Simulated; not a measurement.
**LaTaN2O (C2/m): projected density of states**

A script is to give a projected density of states; the system is LaTaN2O (C2/m).

All numbers are computed with an electronic-structure code, driven from Python. Level of theory: DFT PBEsol, plane waves, PAW.

**Experimental background.**

“Perovskite Oxynitride Solid Solutions of LaTaON2‐CaTaO2N with Greatly Enhanced Photogenerated Charge Separation for Solar‐Driven Overall Water Splitting”, 2020, pmc:7816695 reports, for a powder of LaTaN2O: band gap 1.95 eV.

How close the calculation comes is told below.

### 1 Starting point

Symmetry: C2/m, No. 12, monoclinic system. Conventional cell: a = 7.967 Å, b = 8.071 Å, c = 5.735 Å, α = 90.00°, β = 133.64°, γ = 90.00°. Around La (site symmetry m) lie 4 N at 2.47 to 2.71 Å and 2 O at 2.60 Å. Ta (site symmetry -1) has 2 O at 2.05 Å and 4 N at 2.08 Å as nearest neighbours. Around N (site symmetry 2) lie 2 Ta at 2.08 Å and 2 La at 2.71 Å. Around N (site symmetry m) lie 2 Ta at 2.08 Å and 2 La at 2.47 to 2.63 Å. Around O (site symmetry 2) lie 2 Ta at 2.05 Å and 2 La at 2.60 Å.

The script holds or builds the structure itself.

### 2 Script

File pdos_latan2o.py:

```python
import warnings

import dft as az
import numpy as np

OCCUPATIONS = 'fixed'
EXTRA_BANDS = 26


def main() -> None:
    warnings.simplefilter('ignore', az.DeckWarning)

    structure = (
        az.Lattice.of((3.983451, -4.035399, 0.0), (3.983451, 4.035399, 0.0), (-3.95767, 0.0, 4.150066))
        .atom('La', (0.249566, 0.249566, 0.506906))
        .atom('La', (0.750434, 0.750434, 0.493094))
        .atom('Ta', (0.0, 0.5, 0.0))
        .atom('Ta', (0.5, 0.0, 0.0))
        .atom('N', (0.2312, 0.7688, 0.5))
        .atom('N', (0.325549, 0.325549, 0.031479))
        .atom('N', (0.7688, 0.2312, 0.5))
        .atom('N', (0.674451, 0.674451, 0.968521))
        .atom('O', (0.810894, 0.189106, 0.0))
        .atom('O', (0.189106, 0.810894, 0.0))
    )

    job = (
        structure.calculation()
        .functional(az.Functional.PBESOL)
        .kpoints(6)
        .occupations(OCCUPATIONS)
        .scf(extra_bands=EXTRA_BANDS)
        .density_of_states(projected=True, energy_step=0.05)
    )
    session = job.session()
    planned = session.plan(threads=1)
    out = planned.execute()
    report = out.report

    dos = out.density_of_states()
    energy = np.asarray(dos.energies_ev) - dos.fermi_ev
    curves = {}
    for site in out.projected_density_of_states().sites:
        for shell in site.shells:
            weight = sum(np.sum(curve.g_bin_mean_per_ev, axis=0) for curve in shell.curves)
            name = f'{site.species} {shell.label}'
            curves[name] = curves.get(name, 0) + weight

    print('E-EF   ' + ' '.join(f'{name:>8s}' for name in curves))
    for e in np.arange(-6, 4 + 0.1, 0.5):
        print(f'{e:5.1f}  ' + ' '.join(f'{np.interp(e, energy, g):8.3f}' for g in curves.values()))


if __name__ == '__main__':
    main()
```

### 3 The input behind the calls

The engine receives this input:

```yaml
crystal:
  lattice:
    - [3.983451, -4.035399, 0.0]
    - [3.983451, 4.035399, 0.0]
    - [-3.95767, 0.0, 4.150066]
  atoms:
    - { symbol: La, position: [0.249566, 0.249566, 0.506906] }
    - { symbol: La, position: [0.750434, 0.750434, 0.493094] }
    - { symbol: Ta, position: [0.0, 0.5, 0.0] }
    - { symbol: Ta, position: [0.5, 0.0, 0.0] }
    - { symbol: "N", position: [0.2312, 0.7688, 0.5] }
    - { symbol: "N", position: [0.325549, 0.325549, 0.031479] }
    - { symbol: "N", position: [0.7688, 0.2312, 0.5] }
    - { symbol: "N", position: [0.674451, 0.674451, 0.968521] }
    - { symbol: O, position: [0.810894, 0.189106, 0.0] }
    - { symbol: O, position: [0.189106, 0.810894, 0.0] }
kpoints:
  mp_grid:
    grid: [6, 6, 6]
hamiltonian:
  xc: pbesol
scf:
  n_extra_bands: 26
  occupations:
    method: fixed
output:
  dos:
    de: 0.05
    projected: true
```

### 4 Running it

The run is started by

```bash
> python pdos_latan2o.py
```

Output:

```text
E-EF      La 5S    La 6S    La 5P    La 5D    La 4F    Ta 5S    Ta 6S    Ta 5P    Ta 5D     N 2S     N 2P     O 2S     O 2P
 -6.0     0.009    0.022    0.009    0.094    0.008    0.007    0.060    0.016    0.315    0.008    0.138    0.022    1.179
 -5.5     0.031    0.085    0.066    0.340    0.026    0.021    0.149    0.019    0.822    0.020    0.889    0.038    2.122
 -5.0     0.026    0.072    0.101    0.414    0.039    0.013    0.137    0.030    1.303    0.031    1.496    0.016    2.663
 -4.5     0.020    0.065    0.110    0.444    0.055    0.006    0.064    0.059    1.296    0.053    1.690    0.012    3.460
 -4.0     0.014    0.040    0.185    0.488    0.076    0.008    0.084    0.053    1.515    0.086    2.653    0.007    3.524
 -3.5     0.013    0.049    0.139    0.649    0.042    0.005    0.037    0.035    1.460    0.074    3.326    0.003    0.280
 -3.0     0.005    0.022    0.049    0.543    0.059    0.004    0.034    0.041    0.698    0.057    2.537    0.003    0.236
 -2.5     0.006    0.042    0.071    0.632    0.121    0.003    0.037    0.037    0.893    0.073    3.568    0.007    0.652
 -2.0     0.010    0.059    0.055    0.445    0.121    0.003    0.023    0.025    0.428    0.053    3.092    0.017    0.757
 -1.5     0.015    0.078    0.134    0.560    0.253    0.002    0.024    0.042    0.555    0.061    6.006    0.027    1.443
 -1.0     0.006    0.024    0.054    0.351    0.233    0.001    0.010    0.063    0.445    0.091    5.447    0.005    0.332
 -0.5     0.003    0.018    0.043    0.266    0.145    0.000    0.003    0.017    0.169    0.034    3.343    0.004    0.157
  0.0     0.000    0.000    0.000    0.001    0.000    0.000    0.000    0.000    0.000    0.000    0.008    0.000    0.000
  0.5     0.000    0.000    0.000    0.000    0.000    0.000    0.000    0.000    0.000    0.000    0.000    0.000    0.000
  1.0     0.000    0.001    0.001    0.053    0.061    0.000    0.000    0.000    0.597    0.002    0.075    0.001    0.017
  1.5     0.000    0.004    0.002    0.196    0.200    0.000    0.002    0.001    1.460    0.005    0.240    0.004    0.084
  2.0     0.000    0.015    0.004    0.550    0.519    0.000    0.006    0.001    1.991    0.014    0.419    0.013    0.157
  2.5     0.001    0.024    0.006    0.882    1.161    0.000    0.026    0.002    2.405    0.022    0.405    0.020    0.426
  3.0     0.004    0.045    0.011    1.733   10.112    0.001    0.038    0.005    3.473    0.045    0.986    0.044    0.279
  3.5     0.004    0.065    0.012    1.559   38.362    0.001    0.015    0.004    1.042    0.164    0.782    0.045    0.262
  4.0     0.004    0.079    0.006    1.648    4.283    0.002    0.014    0.004    2.456    0.057    1.031    0.065    0.211
```

It took 38 s on 1 thread of Arm Neoverse V1, shared host; peak memory 0.75 GiB.

### 5 The run's own record

From the engine's report, whether the script printed it or not:

| item | value |
| --- | --- |
| SCF cycles in all | 8 |
| k-points solved | 68 |
| plane waves | 2631 |
| bands | 66 |
| valence electrons | 80 |
| free energy (eV) | -34586.34814 |
| Fermi level (eV) | 13.481 |
| lowest empty less highest filled level on the mesh, by band count (eV) | 0.631 |

### 6 The density of states that the run wrote

From dos.tsv among the run's results, states per cell in windows of 2 eV from the Fermi level (on a coarse mesh the curve is spiky, and it ends where the bands solved end):

| from | to | states |
| --- | --- | --- |
| -10 | -8 | 0.00 |
| -8 | -6 | 1.81 |
| -6 | -4 | 12.55 |
| -4 | -2 | 10.90 |
| -2 | 0 | 10.73 |
| 0 | 2 | 2.26 |
| 2 | 4 | 34.21 |
| 4 | 6 | 13.25 |
| 6 | 8 | 2.28 |

### 7 Summary of results

| quantity | value |
| --- | --- |
| free energy | -34586.3481 eV (-3458.6348 eV/atom) |
| gap on the mesh | 0.63 eV |

On the mesh the gap is 0.63 eV; the true edges may lie between its points. A measured gap of LaTaN2O is 1.95 eV (powder; “Perovskite Oxynitride Solid Solutions of LaTaON2‐CaTaO2N with Greatly Enhanced Photogenerated Charge Separation for Solar‐Driven Overall Water Splitting”, 2020, pmc:7816695); the calculated 0.63 eV misses it by -67.6 %. So large a miss can be the level of theory's own, or it may mean another phase, state or a wrong row. Semilocal functionals underestimate gaps, which is the main cause of such a shortfall; excitons and temperature, left out, lower measured gaps and so can't explain it. What to keep in mind:
- Spin is left out of this run.
- Under fixed occupations the level called the Fermi level is the highest filled one on the SCF mesh; off the mesh a filled band can lie a little above it.
- The crystal has a gap of about 0.63 eV on the mesh; bins of finite width blur the band edges.
- Spin-orbit coupling, which matters for elements this heavy, is left out.
- This cell is a computed structure, which may not be the phase found in nature.
- Curves are summed over the cell's atoms. Only shells that the potentials hold have channels, so projections don't add up to the total, least of all where a shell is missing (p of most metals); heights and places of peaks move with the mesh.
- The computed bands are complete only to about 5.6 eV above the Fermi level; beyond that the density of states is undercounted.
